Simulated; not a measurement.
# C₂H₇GeN: one molecule under many settings, part 2 of 2

Gaussian basis; the settings change from run to run.

### Step 9. r2SCANh/def2-TZVPP

Options: charge +1, multiplicity 2, a point charge of -1.00 e beside it.

File in.yaml:

```yaml
crystal:
  periodic: [false, false, false]
  atoms:
    - {symbol: C, position_ang: [-0.346093, 1.300431, -0.339492]}
    - {symbol: N, position_ang: [-0.298354, -0.134641, -0.176277]}
    - {symbol: C, position_ang: [0.851545, -0.563699, 0.583445]}
    - {symbol: Ge, position_ang: [-1.607732, -1.175489, -0.901711]}
    - {symbol: H, position_ang: [0.547769, 1.669747, -0.858962]}
    - {symbol: H, position_ang: [-0.393201, 1.808021, 0.632819]}
    - {symbol: H, position_ang: [-1.223998, 1.589179, -0.920050]}
    - {symbol: H, position_ang: [0.849605, -1.646676, 0.691945]}
    - {symbol: H, position_ang: [0.852727, -0.109344, 1.583408]}
    - {symbol: H, position_ang: [1.784235, -0.260957, 0.088611]}
    - {symbol: H, position_ang: [-0.951003, -2.533572, -0.363035]}
basis:
  gaussian: {orbitals: def2-TZVPP, point_charges: [{charge: -1.00, position_ang: [5.353, -0.004, 0.327]}]}
total_charge: 1
magnetization: {spin_polarized: true, initial_magnetization: 1}
hamiltonian: {xc: {name: r2SCANh}}
output: {forces: true}
```

Run with:

```sh
$ dft run in.yaml --threads 4 --pin off --events-out ev --progress --plain --max-ram 10444MiB
```

Log:

```text
Functional definition: r2SCANh
  name "r2SCANh"
  cite "Bursch, Neugebauer, Ehlert & Grimme, J. Chem. Phys. 156, 134105 (2022) doi:10.1063/5.0086040"
  cite "Furness, Kaplan, Ning, Perdew & Sun, J. Phys. Chem. Lett. 11, 8208 (2020) doi:10.1021/acs.jpclett.0c02405"
  cite "Furness, Kaplan, Ning, Perdew & Sun, J. Phys. Chem. Lett. 11, 9248 (2020) doi:10.1021/acs.jpclett.0c03077"
  parent r2scan
  parameter a = 0.1
  parameter k0 = 0.174
  parameter k1 = 0.065
  parameter a1 = 4.9479
  exchange = (1 - a)*r2scan_x(k0 = k0, k1 = k1, a1 = a1) + a*exact_x
  correlation = r2scan_c
1305 factors; their error is unknown
mean field evaluation 1: about -60163.5630 eV, gradient 7.2e1 eV
mean field evaluation 2: about -59988.0906 eV, gradient 1.6e2 eV
mean field evaluation 4: about -60181.6232 eV, gradient 3.5e1 eV
mean field evaluation 8: about -60188.2378 eV, gradient 7.3e-1 eV
mean field evaluation 16: about -60188.3833 eV, gradient 3.8e-1 eV
mean field evaluation 32: about -60188.3339 eV, gradient 2.4e0 eV
mean field -60188.38403699 eV, -2211.8823162074 hartree, gradient 1.7e-5 eV, S^2 0.858425; 3 other end points of the search recorded, 0 dependent functions left out
the calculation of the forces begins
reference -60188.38404943 eV, -2211.8823166644 hartree; 29, 28 occupied and 210, 211 virtual orbitals, 1305 factors
Total energy: -60188.38404943 eV, -2211.8823166644 hartree
Atom 0 at    -0.346093     1.300431    -0.339492 Å, force    -0.457306     0.376457    -0.468334 eV/Å
Atom 1 at    -0.298354    -0.134641    -0.176277 Å, force     2.159779     1.637374     0.127808 eV/Å
Atom 2 at     0.851545    -0.563699     0.583445 Å, force    -0.691866    -0.753405     0.971436 eV/Å
Atom 3 at    -1.607732    -1.175489    -0.901711 Å, force    -0.970020    -1.301616     0.297164 eV/Å
Atom 4 at     0.547769     1.669747    -0.858962 Å, force     0.055829    -0.204816     0.205802 eV/Å
Atom 5 at    -0.393201     1.808021     0.632819 Å, force     0.094889    -0.172856    -0.069002 eV/Å
Atom 6 at    -1.223998     1.589179    -0.920050 Å, force     0.067229    -0.027716     0.084354 eV/Å
Atom 7 at     0.849605    -1.646676     0.691945 Å, force     0.115356     0.064122    -0.096984 eV/Å
Atom 8 at     0.852727    -0.109344     1.583408 Å, force     0.129211     0.140545    -0.230297 eV/Å
Atom 9 at     1.784235    -0.260957     0.088611 Å, force     0.095726     0.112567    -0.169929 eV/Å
Atom 10 at    -0.951003    -2.533572    -0.363035 Å, force    -0.068983     0.146784    -0.619076 eV/Å
Dipole moment:     0.736081     0.347899     0.228136 e Å
```

Run time: 11 s. Hardware: 4 threads of AMD EPYC 9R45, shared host; peak memory 0.89 GiB.

Largest force 2.713 eV/Å, ⟨S²⟩ 0.858. The spin excess of 0.11 shows a contaminated determinant.

### Step 10. HF/def2-TZVPD

Edit in.yaml of step 9 so:

```diff
@@ -15,6 +15,4 @@
 basis:
-  gaussian: {orbitals: def2-TZVPP, point_charges: [{charge: -1.00, position_ang: [5.353, -0.004, 0.327]}]}
-total_charge: 1
-magnetization: {spin_polarized: true, initial_magnetization: 1}
-hamiltonian: {xc: {name: r2SCANh}}
+  gaussian: {orbitals: def2-TZVPD}
+hamiltonian: {xc: {name: HF}}
 output: {forces: true}
```

The command is unchanged.

Log:

```text
Functional definition: HF
  name "HF"
  cite "Fock, Z. Phys. 61, 126 (1930) doi:10.1007/BF01340294"
  parent pbe
  exchange = exact_x
  correlation = 0
1553 factors; their error is unknown
mean field evaluation 1: about -60123.2912 eV, gradient 3.5e1 eV
mean field evaluation 2: about -60125.4607 eV, gradient 2.3e1 eV
mean field evaluation 4: about -60126.6790 eV, gradient 1.3e0 eV
mean field evaluation 8: about -60127.6716 eV, gradient 7.3e-1 eV
mean field evaluation 16: about -60124.2869 eV, gradient 3.5e1 eV
mean field -60127.67199195 eV, -2209.6511897044 hartree, gradient 7.0e-6 eV, S^2 0.000000; 0 other end points of the search recorded, 0 dependent functions left out
the calculation of the forces begins
reference -60127.67199195 eV, -2209.6511897044 hartree; 29, 29 occupied and 199, 199 virtual orbitals, 1553 factors
Total energy: -60127.67199195 eV, -2209.6511897044 hartree
Atom 0 at    -0.346093     1.300431    -0.339492 Å, force     0.028289     0.317545    -0.012338 eV/Å
Atom 1 at    -0.298354    -0.134641    -0.176277 Å, force    -0.356344    -0.069160    -0.217205 eV/Å
Atom 2 at     0.851545    -0.563699     0.583445 Å, force     0.243002    -0.118736     0.163290 eV/Å
Atom 3 at    -1.607732    -1.175489    -0.901711 Å, force     0.491478    -0.037660     0.312885 eV/Å
Atom 4 at     0.547769     1.669747    -0.858962 Å, force    -0.282616    -0.081347     0.131945 eV/Å
Atom 5 at    -0.393201     1.808021     0.632819 Å, force    -0.009683    -0.120985    -0.299035 eV/Å
Atom 6 at    -1.223998     1.589179    -0.920050 Å, force     0.282578    -0.022619     0.180758 eV/Å
Atom 7 at     0.849605    -1.646676     0.691945 Å, force     0.065899     0.358440     0.004151 eV/Å
Atom 8 at     0.852727    -0.109344     1.583408 Å, force     0.003242    -0.164151    -0.281297 eV/Å
Atom 9 at     1.784235    -0.260957     0.088611 Å, force    -0.263554    -0.117576     0.149145 eV/Å
Atom 10 at    -0.951003    -2.533572    -0.363035 Å, force    -0.202292     0.056249    -0.132297 eV/Å
Dipole moment:     0.196151     0.153025     0.108576 e Å
```

Run time: 1.4 s. Hardware: 4 threads of AMD EPYC 9R45, shared host; peak memory 0.69 GiB.

Largest force 0.584 eV/Å, dipole 1.30 D.

### Step 11. The runs in one table

| level | charge | multiplicity | geometry | functions | energy (eV) | time |
| --- | --- | --- | --- | --- | --- | --- |
| wB97X-V/def2-mTZVPP | 1 | 2 | shaken | 133 | -60174.233 | 5.5 s |
| PBE0/6-31G | 0 | 1 | relaxed | 70 | -60173.587 | 0.45 s |
| B3LYP/def2-SVP | 0 | 1 | relaxed | 109 | -60187.896 | 0.75 s |
| SVWN5/def2-mTZVP | 0 | 1 | relaxed | 114 | -60078.393 | 0.3 s |
| wB97X-V/x2c-TZVPPall | 0 | 1 | scaled | 239 | -60785.772 | 8 s |
| HSE06/cc-pVDZ | 0 | 1 | relaxed | 104 | -60183.306 | 0.7 s |
| PBE0/def2-SVP | 0 | 1 | relaxed | 109 | -60174.740 | 0.6 s |
| r2SCANh/def2-TZVPP | 1 | 2 | relaxed, point charge | 239 | -60188.384 | 11 s |
| HF/def2-TZVPD | 0 | 1 | relaxed | 228 | -60127.672 | 1.4 s |

### Step 12. What came out

The summary covers parts 1 to 2.

| quantity | value |
| --- | --- |
| runs | 9 |
| quickest | SVWN5/def2-mTZVP, 0.3 s |
| slowest | r2SCANh/def2-TZVPP, 11 s |
| spread of total energies, same state and geometry | 109.5 eV |
| dipole, same state and geometry | 1.30 to 2.16 D |

Run time spans a factor of 35, from SVWN5/def2-mTZVP to r2SCANh/def2-TZVPP. The jobs differ in tasks and options as well as level. At the PBE0-D4/def2-TZVP geometry and in the same state, runs without warnings or point charges leave forces up to 0.58 eV/Å (HF/def2-TZVPD). At that geometry and state the dipole changes by 66 % between the lowest and highest value.
